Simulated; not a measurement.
TiWC2:

```
CELL_PARAMETERS angstrom
1.53442 0.88590 5.05550
-1.53442 0.88590 5.05550
0.00000 -1.77180 5.05550
ATOMIC_POSITIONS crystal
W 0.00000 0.00000 0.00000
Ti 0.50000 0.50000 0.50000
C 0.75063 0.75063 0.75063
C 0.24937 0.24937 0.24937
```

The cell comes from a database or a generator and needn't be the stable form of this composition.

| Property | Result |
| --- | --- |
| Program | unnamed code |
| Task | relaxation of cell and atoms |
| Functional | PBE0 |
| Potentials or basis | built-in PAW |
| Cutoff | 420 eV (not typed: the program's choice for these potentials) |
| k mesh | 6 × 6 × 6 |
| Occupations | fermi-dirac, width 0.05 eV |
| Spin | no spin polarisation |

At the start: volume 10.31 Å³/atom.

Where does the relaxation end?

It ends after 8 steps and the volume is 10.01 Å³/atom (-2.9 %); space group R-3m (No. 166, to 0.05 Å).

Step by step:
```
step  energy change (eV)  largest force (eV/Å)  volume (Å³)
   1              0.0000                0.0009        41.23
   2             -0.0355                0.1870        39.79
   3             -0.0381                0.0212        40.06
   4             -0.0381                0.0021        40.05
   5             -0.0382                0.0005        40.05
   6             -0.0362                0.0004        40.05
   7             -0.0362                0.0000        40.04
   8             -0.0362                0.0000        40.04
```

Final structure:
```cif
data_structure
_symmetry_space_group_name_H-M 'P 1'
_symmetry_Int_Tables_number 1
_cell_length_a 5.3020
_cell_length_b 5.3020
_cell_length_c 5.3020
_cell_angle_alpha 33.319
_cell_angle_beta 33.319
_cell_angle_gamma 33.319
_cell_volume 40.04
loop_
_atom_site_label
_atom_site_type_symbol
_atom_site_fract_x
_atom_site_fract_y
_atom_site_fract_z
_atom_site_occupancy
W1 W 0.00000 0.00000 0.00000 1
Ti1 Ti 0.50000 0.50000 0.50000 1
C1 C 0.75098 0.75098 0.75098 1
C2 C 0.24902 0.24902 0.24902 1
```

Caveat: the k mesh is coarse (spacing up to 0.40 Å⁻¹), so the values aren't converged, least of all with exact exchange; the plane-wave basis is chosen anew once the cell has moved, so the energies of steps on either side of that aren't comparable; the PAW data sets come from PBE, with cores solved anew for the run's functional, which leaves a small shift of forces and pressure.

Timing: the PBE0 cell relaxation behind this (4 atoms in its input) took 2.2 min of wall time on one NVIDIA H100 GPU, with 2 threads of AMD EPYC 7R13 (Zen 3). The host was shared, and the program was a development build.
